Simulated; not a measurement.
**CH₁₁AlBInSi₂: one molecule under many settings**

Aim: run CH₁₁AlBInSi₂ under a spread of inputs, and see what each costs and gives.

Method: the settings change from run to run; program: unnamed code, Gaussian basis.

## (1) The geometry

The geometry comes from an earlier relaxation with PBE0-D4 in a triple-zeta def2 set; it is a stationary point, not always the lowest conformer. In takes a core potential in def2 sets; no spin-orbit term is included.

17 atoms, charge 0, spin multiplicity 1.

Atoms are counted from 1 here; the program's logs count them from 0.

Bond lengths: B1–Si2 2.031 Å, B1–In6 2.431 Å, B1–H7 1.270 Å, B1–H8 1.199 Å, B1–H16 1.273 Å, Si2–Al3 2.424 Å, Si2–Si4 2.348 Å, Si2–H9 1.493 Å, Al3–H10 1.599 Å, Al3–H11 1.591 Å, Si4–C5 1.886 Å, Si4–H12 1.496 Å, Si4–H13 1.494 Å, C5–In6 2.133 Å, C5–H14 1.095 Å, C5–H15 1.092 Å, In6–H7 2.029 Å, In6–H16 2.033 Å and more. Angles: Si2–B1–In6 107.6°, Si2–B1–H7 107.9°, Si2–B1–H8 120.3°, Si2–B1–H16 108.5°, In6–B1–H7 56.5°, In6–B1–H8 132.1°, In6–B1–H16 56.7°, H7–B1–H8 104.6°, H7–B1–H16 110.4°, H8–B1–H16 105.0°, B1–Si2–Al3 113.0°, B1–Si2–Si4 100.8°, B1–Si2–H9 114.2°, Al3–Si2–Si4 104.9°, Al3–Si2–H9 114.1°, Si4–Si2–H9 108.4°, Si2–Al3–H10 116.2°, Si2–Al3–H11 126.4° and more.

## (2) BHLYP/def2-mTZVP

Set apart from the defaults: charge +1, multiplicity 2, a point charge of 0.50 e beside it, D4 dispersion.

File in.yaml:

```yaml
crystal:
  periodic: [false, false, false]
  atoms:
    - {symbol: B, position_ang: [-0.559176, -1.625207, 0.670771]}
    - {symbol: Si, position_ang: [1.119331, -0.502843, 0.893440]}
    - {symbol: Al, position_ang: [2.681976, -0.760048, -0.942195]}
    - {symbol: Si, position_ang: [0.239808, 1.659112, 0.638692]}
    - {symbol: C, position_ang: [-1.076376, 1.529219, -0.706273]}
    - {symbol: In, position_ang: [-2.235253, -0.236575, -0.411823]}
    - {symbol: H, position_ang: [-0.825509, -1.687802, -0.568965]}
    - {symbol: H, position_ang: [-0.577035, -2.765807, 1.041222]}
    - {symbol: H, position_ang: [1.746312, -0.599872, 2.245452]}
    - {symbol: H, position_ang: [2.075472, -0.595102, -2.412497]}
    - {symbol: H, position_ang: [4.244710, -1.034419, -0.820802]}
    - {symbol: H, position_ang: [-0.451520, 2.067209, 1.900469]}
    - {symbol: H, position_ang: [1.204657, 2.748210, 0.301606]}
    - {symbol: H, position_ang: [-0.599362, 1.401902, -1.684123]}
    - {symbol: H, position_ang: [-1.722003, 2.407809, -0.759184]}
    - {symbol: H, position_ang: [-1.509847, -1.059199, 1.300216]}
    - {symbol: H, position_ang: [-3.756184, -0.946608, -0.685996]}
basis:
  gaussian: {orbitals: def2-mTZVP, point_charges: [{charge: 0.50, position_ang: [9.222, 0.891, -0.166]}]}
total_charge: 1
magnetization: {spin_polarized: true, initial_magnetization: 1}
hamiltonian: {xc: {name: BHLYP}, dispersion: d4}
```

The run is started by

```
dft run in.yaml --threads 2 --pin off --events-out ev --progress --plain --max-ram 22528MiB --backend cpu
```

Standard output:

```text
Functional definition: BHLYP
  name "BHLYP"
  cite "Becke, J. Chem. Phys. 98, 1372 (1993) doi:10.1063/1.464304"
  cite "Becke, Phys. Rev. A 38, 3098 (1988) doi:10.1103/PhysRevA.38.3098"
  cite "Lee, Yang & Parr, Phys. Rev. B 37, 785 (1988) doi:10.1103/PhysRevB.37.785"
  parameter a = 0.5
  exchange = (1 - a)*b88_x + a*exact_x
  correlation = lyp_c
1742 factors; integrals over basis functions are off by at most 1.1e-3 eV
mean field evaluation 1: about -29393.6993 eV, gradient 4.7e1 eV
mean field evaluation 2: about -29384.1644 eV, gradient 5.4e1 eV
mean field evaluation 4: about -29405.0712 eV, gradient 4.0e0 eV
mean field evaluation 8: about -29405.3183 eV, gradient 4.2e-1 eV
mean field evaluation 16: about -29405.3269 eV, gradient 4.0e-2 eV
mean field evaluation 32: about -29405.3278 eV, gradient 2.1e-4 eV
mean field -29405.32783802 eV, -1080.6258664001 hartree, gradient 1.5e-5 eV, S^2 0.758938; 2 other end points of the search recorded, 0 dependent functions left out
reference -29405.32810113 eV, -1080.6258760694 hartree; 42, 41 occupied and 131, 132 virtual orbitals, 1742 factors
Total energy: -29406.07557072 eV, -1080.6533450702 hartree
```

It took 23 s on 2 threads of AMD EPYC 7R13, shared host; peak memory 0.91 GiB.

⟨S²⟩ 0.759.

## (3) B3LYP/ANO-RCC-VTZP

Options: charge -1, multiplicity 2, restricted open-shell orbitals, atoms shaken by 0.15 Å, the search for lower states set to off.

File in.yaml:

```yaml
crystal:
  periodic: [false, false, false]
  atoms:
    - {symbol: B, position_ang: [-0.384014, -1.697996, 0.583203]}
    - {symbol: Si, position_ang: [0.919824, -0.274493, 0.887873]}
    - {symbol: Al, position_ang: [2.685824, -0.680223, -0.804556]}
    - {symbol: Si, position_ang: [0.434822, 1.501994, 0.446867]}
    - {symbol: C, position_ang: [-1.016446, 1.318095, -0.712793]}
    - {symbol: In, position_ang: [-2.343666, -0.460706, -0.435184]}
    - {symbol: H, position_ang: [-1.034815, -1.803542, -0.581458]}
    - {symbol: H, position_ang: [-0.585925, -2.828385, 1.077119]}
    - {symbol: H, position_ang: [1.725585, -0.669272, 2.103779]}
    - {symbol: H, position_ang: [1.871619, -0.553550, -2.273777]}
    - {symbol: H, position_ang: [4.305170, -0.975445, -0.731393]}
    - {symbol: H, position_ang: [-0.428811, 2.052632, 1.737780]}
    - {symbol: H, position_ang: [1.288473, 2.871589, 0.290698]}
    - {symbol: H, position_ang: [-0.763979, 1.449884, -1.618821]}
    - {symbol: H, position_ang: [-1.839961, 2.325284, -0.637562]}
    - {symbol: H, position_ang: [-1.288205, -0.909834, 1.138103]}
    - {symbol: H, position_ang: [-3.848151, -1.083214, -0.872705]}
basis:
  gaussian: {orbitals: ANO-RCC-VTZP}
total_charge: -1
magnetization: {spin_polarized: false, initial_magnetization: 1}
hamiltonian: {xc: {name: B3LYP}}
scf: {lower_state_search: off}
output: {forces: true}
```

The run is started by

```
dft run in.yaml --threads 2 --pin off --events-out ev --progress --plain --max-ram 22528MiB --backend cuda --devices 0, --max-vram 18GiB
```

Standard output (excerpt; [...] marks lines left out):

```text
Functional definition: B3LYP
  name "B3LYP"
  cite "Stephens, Devlin, Chabalowski & Frisch, J. Phys. Chem. 98, 11623 (1994) doi:10.1021/j100096a001"
  cite "Becke, Phys. Rev. A 38, 3098 (1988) doi:10.1103/PhysRevA.38.3098"
  cite "Lee, Yang & Parr, Phys. Rev. B 37, 785 (1988) doi:10.1103/PhysRevB.37.785"
  cite "Vosko, Wilk & Nusair, Can. J. Phys. 58, 1200 (1980) doi:10.1139/p80-159"
[...]
2967 factors; their error is unknown
[...]
mean field -184319.58092596 eV, -6773.6196627299 hartree, gradient 5.2e-6 eV, S^2 0.750000; 0 other end points of the search recorded, 0 dependent functions left out
[...]
reference -184319.58136203 eV, -6773.6196787551 hartree; 57, 56 occupied and 327, 328 virtual orbitals, 2967 factors
Total energy: -184319.58136203 eV, -6773.6196787551 hartree
Relativity: scalar
[...]
Atom 9 at     1.871619    -0.553550    -2.273777 Å, force     0.720097    -0.188125     0.394365 eV/Å
Atom 10 at     4.305170    -0.975445    -0.731393 Å, force    -0.532426     0.020634    -0.051682 eV/Å
Atom 11 at    -0.428811     2.052632     1.737780 Å, force     0.759521    -0.243051    -0.854093 eV/Å
Atom 12 at     1.288473     2.871589     0.290698 Å, force    -0.507358    -1.617828    -0.201668 eV/Å
Atom 13 at    -0.763979     1.449884    -1.618821 Å, force     1.931996     0.330042    -6.820203 eV/Å
Atom 14 at    -1.839961     2.325284    -0.637562 Å, force     2.303990    -2.651082     0.277238 eV/Å
Atom 15 at    -1.288205    -0.909834     1.138103 Å, force    -0.096146    -0.636106     0.626442 eV/Å
Atom 16 at    -3.848151    -1.083214    -0.872705 Å, force    -0.228934    -0.167112    -0.274953 eV/Å
Dipole moment:    -1.291142     0.190372    -0.091558 e Å
Checks for a lower state left out: stability, starts, cluster_reference, orbital_swaps, neighbouring_geometries, increment
```

Run time: 12 s. Hardware: 1 × H100 (card shared with other runs) with 2 threads of AMD EPYC 7R13, shared host; peak host memory 1.7 GiB.

Largest force 12.050 eV/Å.

## (4) revPBE0/def2-TZVP

This run has D3(BJ) with three-body dispersion.

File in.yaml:

```yaml
crystal:
  periodic: [false, false, false]
  atoms:
    - {symbol: B, position_ang: [-0.559176, -1.625207, 0.670771]}
    - {symbol: Si, position_ang: [1.119331, -0.502843, 0.893440]}
    - {symbol: Al, position_ang: [2.681976, -0.760048, -0.942195]}
    - {symbol: Si, position_ang: [0.239808, 1.659112, 0.638692]}
    - {symbol: C, position_ang: [-1.076376, 1.529219, -0.706273]}
    - {symbol: In, position_ang: [-2.235253, -0.236575, -0.411823]}
    - {symbol: H, position_ang: [-0.825509, -1.687802, -0.568965]}
    - {symbol: H, position_ang: [-0.577035, -2.765807, 1.041222]}
    - {symbol: H, position_ang: [1.746312, -0.599872, 2.245452]}
    - {symbol: H, position_ang: [2.075472, -0.595102, -2.412497]}
    - {symbol: H, position_ang: [4.244710, -1.034419, -0.820802]}
    - {symbol: H, position_ang: [-0.451520, 2.067209, 1.900469]}
    - {symbol: H, position_ang: [1.204657, 2.748210, 0.301606]}
    - {symbol: H, position_ang: [-0.599362, 1.401902, -1.684123]}
    - {symbol: H, position_ang: [-1.722003, 2.407809, -0.759184]}
    - {symbol: H, position_ang: [-1.509847, -1.059199, 1.300216]}
    - {symbol: H, position_ang: [-3.756184, -0.946608, -0.685996]}
basis:
  gaussian: {orbitals: def2-TZVP}
hamiltonian: {xc: {name: revPBE0}, dispersion: d3bjatm}
output: {forces: true}
```

Launched as before.

Standard output (excerpt; [...] marks lines left out):

```text
Functional definition: revPBE0
  name "revPBE0"
  cite "Zhang & Yang, Phys. Rev. Lett. 80, 890 (1998) doi:10.1103/PhysRevLett.80.890"
  cite "Adamo & Barone, J. Chem. Phys. 110, 6158 (1999) doi:10.1063/1.478522"
  cite "Perdew, Burke & Ernzerhof, Phys. Rev. Lett. 77, 3865 (1996) doi:10.1103/PhysRevLett.77.3865"
[...]
2129 factors; their error is unknown
[...]
mean field -29415.42667724 eV, -1080.9969918963 hartree, gradient 4.0e-5 eV, S^2 0.000000; 0 other end points of the search recorded, 0 dependent functions left out
[...]
reference -29415.42674578 eV, -1080.9969944149 hartree; 42, 42 occupied and 247, 247 virtual orbitals, 2129 factors
Total energy: -29416.51147875 eV, -1081.0368576165 hartree
Atom 0 at    -0.559176    -1.625207     0.670771 Å, force    -0.001389    -0.048780     0.015460 eV/Å
[...]
Atom 7 at    -0.577035    -2.765807     1.041222 Å, force     0.005485    -0.017806     0.008110 eV/Å
Atom 8 at     1.746312    -0.599872     2.245452 Å, force     0.002375     0.000915     0.011978 eV/Å
Atom 9 at     2.075472    -0.595102    -2.412497 Å, force    -0.008337     0.002577    -0.018624 eV/Å
Atom 10 at     4.244710    -1.034419    -0.820802 Å, force     0.025935    -0.005039     0.003229 eV/Å
Atom 11 at    -0.451520     2.067209     1.900469 Å, force    -0.008137    -0.002339     0.003844 eV/Å
Atom 12 at     1.204657     2.748210     0.301606 Å, force     0.009257     0.004598    -0.003954 eV/Å
Atom 13 at    -0.599362     1.401902    -1.684123 Å, force     0.010161    -0.003687     0.003731 eV/Å
Atom 14 at    -1.722003     2.407809    -0.759184 Å, force    -0.001211     0.008955     0.002041 eV/Å
Atom 15 at    -1.509847    -1.059199     1.300216 Å, force     0.002160     0.007435     0.014487 eV/Å
Atom 16 at    -3.756184    -0.946608    -0.685996 Å, force    -0.037560    -0.016315    -0.006685 eV/Å
Dipole moment:    -0.647152     0.213318    -0.287798 e Å
```

Wall time 2.8 s (1 × H100 (card shared with other runs) with 2 threads of AMD EPYC 7R13, shared host); peak host memory 0.99 GiB.

Largest force 0.076 eV/Å, dipole 3.55 D.

## (5) r2SCANh/def2-TZVP

Options: D3(BJ) with three-body dispersion, high accuracy.

in.yaml: that of step 4 with these lines changed.

```diff
@@ -22,3 +22,4 @@
   gaussian: {orbitals: def2-TZVP}
-hamiltonian: {xc: {name: revPBE0}, dispersion: d3bjatm}
+hamiltonian: {xc: {name: r2SCANh}, dispersion: d3bjatm}
+accuracy: high
 output: {forces: true}
```

The command is unchanged.

Standard output (excerpt; [...] marks lines left out):

```text
Functional definition: r2SCANh
  name "r2SCANh"
  cite "Bursch, Neugebauer, Ehlert & Grimme, J. Chem. Phys. 156, 134105 (2022) doi:10.1063/5.0086040"
  cite "Furness, Kaplan, Ning, Perdew & Sun, J. Phys. Chem. Lett. 11, 8208 (2020) doi:10.1021/acs.jpclett.0c02405"
  cite "Furness, Kaplan, Ning, Perdew & Sun, J. Phys. Chem. Lett. 11, 9248 (2020) doi:10.1021/acs.jpclett.0c03077"
  parent r2scan
[...]
5594 factors; integrals over basis functions are off by at most 3.3e-8 eV
[...]
mean field -29417.30207209 eV, -1081.0659113857 hartree, gradient 3.0e-8 eV, S^2 0.000000; 0 other end points of the search recorded, 0 dependent functions left out
[...]
reference -29417.30207360 eV, -1081.0659114413 hartree; 42, 42 occupied and 247, 247 virtual orbitals, 5594 factors
Total energy: -29417.48038579 eV, -1081.0724642933 hartree
[...]
Atom 7 at    -0.577035    -2.765807     1.041222 Å, force     0.000746     0.037913    -0.012563 eV/Å
Atom 8 at     1.746312    -0.599872     2.245452 Å, force    -0.023056     0.001929    -0.030363 eV/Å
Atom 9 at     2.075472    -0.595102    -2.412497 Å, force     0.016716    -0.003830     0.038549 eV/Å
Atom 10 at     4.244710    -1.034419    -0.820802 Å, force    -0.045103     0.008367    -0.004583 eV/Å
Atom 11 at    -0.451520     2.067209     1.900469 Å, force     0.021912    -0.011734    -0.040320 eV/Å
Atom 12 at     1.204657     2.748210     0.301606 Å, force    -0.034029    -0.030816     0.012816 eV/Å
Atom 13 at    -0.599362     1.401902    -1.684123 Å, force    -0.027938     0.004288     0.036360 eV/Å
Atom 14 at    -1.722003     2.407809    -0.759184 Å, force     0.030333    -0.041042    -0.008437 eV/Å
Atom 15 at    -1.509847    -1.059199     1.300216 Å, force     0.004606     0.000571    -0.053342 eV/Å
Atom 16 at    -3.756184    -0.946608    -0.685996 Å, force     0.051186     0.015950     0.010977 eV/Å
Dipole moment:    -0.642633     0.211092    -0.284637 e Å
```

It took 11 s on 1 × H100 (card shared with other runs) with 2 threads of AMD EPYC 7R13, shared host; peak host memory 1.5 GiB.

Largest force 0.074 eV/Å, dipole 3.52 D.

(Part 1 of 2 ends here.)
